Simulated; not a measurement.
A first try at a check of forces and pressure against finite differences of BaZrO3 (distorted cell), using the Python package of the program (0.2.0).

`run_fdcheck.py`
```python
import dft as az
import numpy as np

vectors0 = np.array([
    [4.24953, -0.02374, 0.01597],
    [-0.02374, 4.26482, 0.09419],
    [0.01597, 0.09419, 4.12365],
])
sites = [
    ("Ba", (0.01566, 0.98883, 0.99578)),
    ("Zr", (0.48912, 0.51636, 0.51947)),
    ("O", (0.03218, 0.50443, 0.49043)),
    ("O", (0.48406, 0.03753, 0.50758)),
    ("O", (0.51565, 0.4931, 0.99387)),
]


def crystal_on(cell):
    crystal = az.Crystal(lattice=az.Lattice.of(cell))
    for symbol, position in sites:
        crystal = crystal.atom(symbol, position)
    return crystal


def main() -> None:
    def solve(crystal):
        return (
            crystal
            .functional(az.Functional.PBE)
            .occupations("Fixed")
            .basis(540, xc_grid=2)
            .kpoints(3, 3, 3)
            .scf(tolerance=1e-09)
            .forces()
            .stress()
            .run(threads=1)
        ).report


    centre = solve(crystal_on(vectors0))
    start = crystal_on(vectors0)
    print(f"force on atom 1 along x: analytic {centre['forces_ev_ang'][1][0]:.4f} eV/A")
    for h in (0.005, 0.02):
        shift = np.eye(3)[0] * h @ np.linalg.inv(vectors0)
        plus, minus = (solve(start.move(1, to=np.array(sites[1][1]) + sign * shift))["lagrangian_ev"] for sign in (1, -1))
        print(f"  step {h} A: numerical {-(plus - minus) / (2 * h):.4f} eV/A")
    volume = abs(np.linalg.det(vectors0))
    larger, smaller = (solve(crystal_on(vectors0 * (1 + sign * 0.005) ** (1 / 3)))["lagrangian_ev"] for sign in (1, -1))
    numerical = -(larger - smaller) / (0.01 * volume) * 160.21766
    print(f"pressure: analytic {np.trace(centre['stress_gpa']) / 3:.3f}, numerical {numerical:.3f} GPa")


if __name__ == "__main__":
    main()
```

```console
$ python run_fdcheck.py
Traceback (most recent call last):
  File "run_fdcheck.py", line 54, in <module>
    main()
    ~~~~^^
  File "run_fdcheck.py", line 40, in main
    centre = solve(crystal_on(vectors0))
  File "run_fdcheck.py", line 29, in solve
    .functional(az.Functional.PBE)
     ^^^^^^^^^^
AttributeError: 'Crystal' object has no attribute 'functional'
```

Find the fault and give the corrected script.

The fault: settings are called on the crystal, without .calculation(). The change:

```diff
--- before
+++ after
@@ -27,3 +27,3 @@
         return (
-            crystal
+            crystal.calculation()
             .functional(az.Functional.PBE)
```

The mended script runs so:

```console
$ python run_fdcheck.py
DeckWarning: output.stress: scf.convergence.dr2_threshold = 1e-9 eV is looser than the 5e-10 eV advised for a printed stress (1e-10 eV for each atom of the cell: 5). What an SCF threshold leaves in a stress goes as its square root, and in the free energy as [...]
force on atom 1 along x: analytic 1.1898 eV/A
  step 0.005 A: numerical 1.1903 eV/A
  step 0.02 A: numerical 1.1977 eV/A
pressure: analytic 5.647, numerical 5.651 GPa
```
(Warnings from the package without file and line, shortened.)

Reading the output:
- The run is spin-unpolarised.
- The k-point mesh is coarse, and energy and stress weren't tested for convergence.
- Pressure is positive in compression.
- The cell is a database structure, distorted on purpose.
- Wall time of the script: 29 s on 1 thread of Arm Neoverse V1 (shared host), peak memory 0.41 GiB.

(Lines on the test bed's own set-up are left out of the output.)
